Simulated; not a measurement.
# ZrV2: one candidate structure, part 2 of 2

Where does ZrV2 go from the start given, structure reported for this formula (Fd-3m, No. 227)?

DFT PBE, scalar-relativistic, plane waves, PAW. Earlier steps stand in the parts before.

**4. Relaxing cell and atoms**

Contents of input.yaml:

```yaml
crystal:
  lattice:
    - [0.0, 3.6796465058, 3.6796465058]
    - [3.6796465058, 0.0, 3.6796465058]
    - [3.6796465058, 3.6796465058, 0.0]
  atoms:
    - { symbol: Zr, position: [0.0, 0.0, 0.0] }
    - { symbol: Zr, position: [0.25, 0.25, 0.25] }
    - { symbol: V, position: [0.625, 0.625, 0.625] }
    - { symbol: V, position: [0.125, 0.625, 0.625] }
    - { symbol: V, position: [0.625, 0.625, 0.125] }
    - { symbol: V, position: [0.625, 0.125, 0.625] }
basis:
  ecutwfc: 420
kpoints:
  mp_grid: { grid: [10, 10, 10] }
hamiltonian:
  xc: pbe
scf:
  occupations: { method: gaussian, width: 0.1 }
output:
  forces: true
  stress: true
  eigenvalues: true
  write_density: true
  write_potential: true
  elf: true
  volumetric_format: npy
relax:
  adjacent_minimum: "off"
  f_tol: 0.01
  max_steps: 80
  cell: { stress_tol: 0.05 }
```

The run is started by

```bash
dft run input.yaml --threads 1 --pin off --max-ram 2560MiB --backend cpu --events-out ev --progress --plain --runs-dir out
```

The log of the run, shortened:

```text
Warning: RAYON_NUM_THREADS=1 ignored (pool sized by the plan → 1); use --threads N
[...]
Pseudopotentials: kind: paw
Pseudopotential: Zr, paw, valence charge 12, recommended cutoff 420 eV (normal), Zr.paw
Pseudopotential: V, paw, valence charge 13, recommended cutoff 420 eV (normal), V.paw
Functional definition: PBE
[...]
Crystal: 6 atoms, lattice volume = 99.643 Å³
Basis set: ecut = 420 eV, 1917 PW (Γ), exchange–correlation on 72×72×72 points (8 copies of the dense FFT grid, shifted against one another)
Bands: 46, of which v1, the nominal top of the filled ones, is band 38 counted from 1 (37 counted from 0)
Symmetry: 48 space group operations
Space group: Fd-3m (ITA 227), of the structure as read, at distance tolerance 4.6e-5 Å
k-points: 47 of 1000
[...]
SCF iter   1: F=—  HF=-20017.072176 eV  |F-HF|=—  |Δ(HF+E_count)|=         —  Δρ=3.72e-3  dr2=6.76e-3  ethr=1.77e-3  ⟨swp⟩=5.5  Hψ=7470  notcnv=0
[...]
       -0.001180       0.000000       0.000000
        0.000000      -0.001180       0.000000
        0.000000       0.000000      -0.001180
  P = ⅓ Tr σ = -0.0012 GPa (-0.012 kbar)
--- Band table (eV; the first three rows and the last of 47) ---
[...]
--- Relaxed structure (3 steps of the walk, 3 accepted, 1 SCFs on fresh bases) ---
  F+E_penalty+E_count = -20017.07624307 eV   max|allowed force component| = 1.291e-17 eV/Å   (the final SCF, on the basis selected at the relaxed cell)
  cell:  # Å, volume = 99.3569 Å³
    - [-6.369215041119488e-35, 3.676117495029205, 3.676117495029205]
    - [3.676117495029205, 4.2793163557521547e-35, 3.676117495029205]
    - [3.676117495029205, 3.676117495029205, 4.916237859864104e-35]
  atoms:
    - { symbol: Zr, position: [-2.0405589121900243e-35, 4.807495461087826e-35, 2.6789079846368903e-35] }
    - { symbol: Zr, position: [0.25, 0.25, 0.25] }
    - { symbol: V, position: [0.625, 0.625, 0.625] }
    - { symbol: V, position: [0.1250000000000001, 0.625, 0.625] }
    - { symbol: V, position: [0.625, 0.625, 0.1250000000000001] }
    - { symbol: V, position: [0.625, 0.1250000000000001, 0.625] }
```

Wall time 43 s (1 thread of AMD EPYC 7B13 (Zen 3), shared host); peak memory 0.56 GiB.

Step by step:

| step | E - E(step 1) (eV/cell) | largest force component (eV/Å) | pressure (GPa) | volume (Å³) |
| --- | --- | --- | --- | --- |
| 1 | 0.0000 | 0.0000 | -0.40 | 99.64 |
| 2 | -0.0004 | 0.0000 | 0.24 | 99.19 |
| 3 | -0.0005 | 0.0000 | 0.00 | 99.36 |
| 4 | -0.0004 | 0.0000 | 0.00 | 99.36 |

Step 1 is the start. Step 4 repeats the geometry before it on a plane-wave basis chosen anew for that cell, so its energy need not be comparable with the rows above.

Lengths and angles in the start's conventional setting:

|  | before | after | change |
| --- | --- | --- | --- |
| a (Å) | 7.359 | 7.352 | -0.1 % |
| b (Å) | 7.359 | 7.352 | -0.1 % |
| c (Å) | 7.359 | 7.352 | -0.1 % |
| volume (Å³/atom) | 16.61 | 16.56 | -0.3 % |
| shortest distance (Å) | 2.602 | 2.599 | -0.1 % |
| space group (0.01 Å) | Fd-3m | Fd-3m | same |

The run keeps the 48 symmetry operations of the start, so it could not have lowered the symmetry.

The maps below are laid out on this run's own conventional cell (a, b, c = 7.352, 7.352, 7.352 Å).

Density in a lattice plane of the grid's cell (edges 7.35 and 7.35 Å, at 0.125 of the third edge), which holds V.

Ten even steps from '0' (0.17 e/Å³) to '9' (13.10 e/Å³):
```
000000002320000000000000
000000027972000000000000
000000027972000000000000
000000002320000000000000
000000000000000000000000
002320000000000000000000
027972000000000000000000
027972000000000000000000
002320000000000000000000
000000000000000000000000
000000000000000000002320
000000000000000000027972
000000000000000000027972
000000000000000000002320
000000000000000000000000
000000000000002320000000
000000000000027972000000
000000000000027972000000
000000000000002320000000
000000000000000000000000
```
Columns run along the first of these edges and rows up along the second, over one cell in 24 and 20 even steps from the bottom left corner. Atoms in the plane (fractional): V at (0.12, 0.62), V at (0.62, 0.12), V at (0.38, 0.88), V at (0.88, 0.38).

ELF in the same plane.

Values, 12 rows by 12 columns:
```
0.23 0.17 0.41 0.13 0.75 0.75 0.16 0.52 0.41 0.34 0.26 0.14
0.34 0.41 0.52 0.16 0.75 0.75 0.13 0.41 0.17 0.23 0.14 0.26
0.29 0.13 0.16 0.25 0.16 0.13 0.29 0.34 0.23 0.49 0.23 0.34
0.13 0.75 0.75 0.16 0.52 0.41 0.34 0.26 0.14 0.23 0.17 0.41
0.16 0.75 0.75 0.13 0.41 0.17 0.23 0.14 0.26 0.34 0.41 0.52
0.25 0.16 0.13 0.29 0.34 0.23 0.49 0.23 0.34 0.29 0.13 0.16
0.16 0.52 0.41 0.34 0.26 0.14 0.23 0.17 0.41 0.13 0.75 0.75
0.13 0.41 0.17 0.23 0.14 0.26 0.34 0.41 0.52 0.16 0.75 0.75
0.29 0.34 0.23 0.49 0.23 0.34 0.29 0.13 0.16 0.25 0.16 0.13
0.34 0.26 0.14 0.23 0.17 0.41 0.13 0.75 0.75 0.16 0.52 0.41
0.23 0.14 0.26 0.34 0.41 0.52 0.16 0.75 0.75 0.13 0.41 0.17
0.49 0.23 0.34 0.29 0.13 0.16 0.25 0.16 0.13 0.29 0.34 0.23
```
Columns run along the first of these edges and rows up along the second, over one cell in 12 and 12 even steps from the bottom left corner. Atoms in the plane (fractional): V at (0.12, 0.62), V at (0.62, 0.12), V at (0.38, 0.88), V at (0.88, 0.38).

Both are smooth fields of the valence electrons: close to the nuclei they are not physical.

Maxima of ELF outside the ion cores: 0.55 between the atoms, 1.7 Å from V.

**5. Changing settings: ecutrho_ratio 8**

Contents of input.yaml:

```yaml
crystal:
  lattice:
    - [0.0, 3.676117495, 3.676117495]
    - [3.676117495, 0.0, 3.676117495]
    - [3.676117495, 3.676117495, 0.0]
  atoms:
    - { symbol: Zr, position: [0.0, 0.0, 0.0] }
    - { symbol: Zr, position: [0.25, 0.25, 0.25] }
    - { symbol: V, position: [0.625, 0.625, 0.625] }
    - { symbol: V, position: [0.125, 0.625, 0.625] }
    - { symbol: V, position: [0.625, 0.625, 0.125] }
    - { symbol: V, position: [0.625, 0.125, 0.625] }
basis:
  ecutwfc: 420
  ecutrho_ratio: 8
kpoints:
  mp_grid: { grid: [10, 10, 10] }
hamiltonian:
  xc: pbe
scf:
  occupations: { method: gaussian, width: 0.1 }
output:
  forces: true
  eigenvalues: true
  stress: true
```

The run is started by

```bash
dft run input.yaml --threads 1 --pin off --max-ram 2560MiB --backend cpu --events-out ev --progress --plain --runs-dir out
```

The log of the run, shortened:

```text
Warning: RAYON_NUM_THREADS=1 ignored (pool sized by the plan → 1); use --threads N
[...]
[... 4 set-up lines as earlier in the session ...]
[...]
Crystal: 6 atoms, lattice volume = 99.357 Å³
Basis set: ecut = 420 eV, 1917 PW (Γ), exchange–correlation on 100×100×100 points (8 copies of the dense FFT grid, shifted against one another)
Bands: 46, of which v1, the nominal top of the filled ones, is band 38 counted from 1 (37 counted from 0)
[... 2 set-up lines as earlier in the session ...]
k-points: 47 of 1000
[...]
SCF iter   1: F=—  HF=-20017.072656 eV  |F-HF|=—  |Δ(HF+E_count)|=         —  Δρ=3.77e-3  dr2=7.02e-3  ethr=1.77e-3  ⟨swp⟩=5.5  Hψ=7447  notcnv=0
[...]
SCF iter   6: F=-20017.076246 eV  HF=-20017.076246 eV  |F-HF|=3.56e-8  |Δ(HF+E_count)|=   8.46e-8  Δρ=9.15e-6  dr2=7.10e-8  ethr=1.32e-10  ⟨swp⟩=6.5  Hψ=8736  notcnv=0
[...]
SCF converged after 6 iterations
Free energy (F): -20017.076246 eV
[...]
E sigma→0 (E₀):  -20017.046715 eV
Entropy (-TS):   -0.059062 eV (-9.844 meV/atom)
Fermi energy:    15.232468 eV
[...]
--- Forces (eV/Å), atoms counted from 1 ---
  atom   1  Zr     0.00000000     0.00000000    -0.00000000
  atom   2  Zr    -0.00000000     0.00000000    -0.00000000
  atom   3  V      0.00000000    -0.00000000     0.00000000
  atom   4  V      0.00000000    -0.00000000    -0.00000000
  atom   5  V      0.00000000    -0.00000000    -0.00000000
  atom   6  V      0.00000000    -0.00000000    -0.00000000
[...]
--- Stress (GPa, compression-positive) ---
       -0.001285       0.000000       0.000000
       -0.000000      -0.001285       0.000000
        0.000000       0.000000      -0.001285
  P = ⅓ Tr σ = -0.0013 GPa (-0.013 kbar)
--- Band table (eV; the first three rows and the last of 47) ---
[...]
```

Run time: 9 s. Hardware: 1 thread of AMD EPYC 7B13 (Zen 3), shared host; peak memory 0.62 GiB.

| run | ending | energy change | pressure (GPa) | gap (eV) | force (eV/Å) | cycles | time |
| --- | --- | --- | --- | --- | --- | --- | --- |
| step 4 | converged | 0 | 0.0 | 0.00 | 0.00 | - | 43 s |
| variant | converged | 0.0 meV/atom | 0.0 | 0.00 | 0.00 | 6 | 9 s |

Changing the numerical grids hardly moves the energy: 0.0 meV/atom.

**6. Results**

This closing draws on all 2 parts. Changes of volume or cell count from the first structure of part 1.

Formation energies count from the elements, computed with the same settings in runs not shown here.

```
                          quantity                                                                      value
               cell (conventional)  a = 7.352 Å, b = 7.352 Å, c = 7.352 Å, α = 90.00°, β = 90.00°, γ = 90.00°
                       space group                                                            Fd-3m (No. 227)
                            volume                                                              16.56 Å³/atom
                   gap on the mesh                                                               none (metal)
formation energy from the elements                                                             +0.045 eV/atom
```

What this shows: The space group stayed Fd-3m, and from the first guess the volume went from 17.15 to 16.56 Å³/atom. The formation energy of +0.05 eV/atom is positive, so the elements lie lower than this structure; another structure of the compound can lie lower.
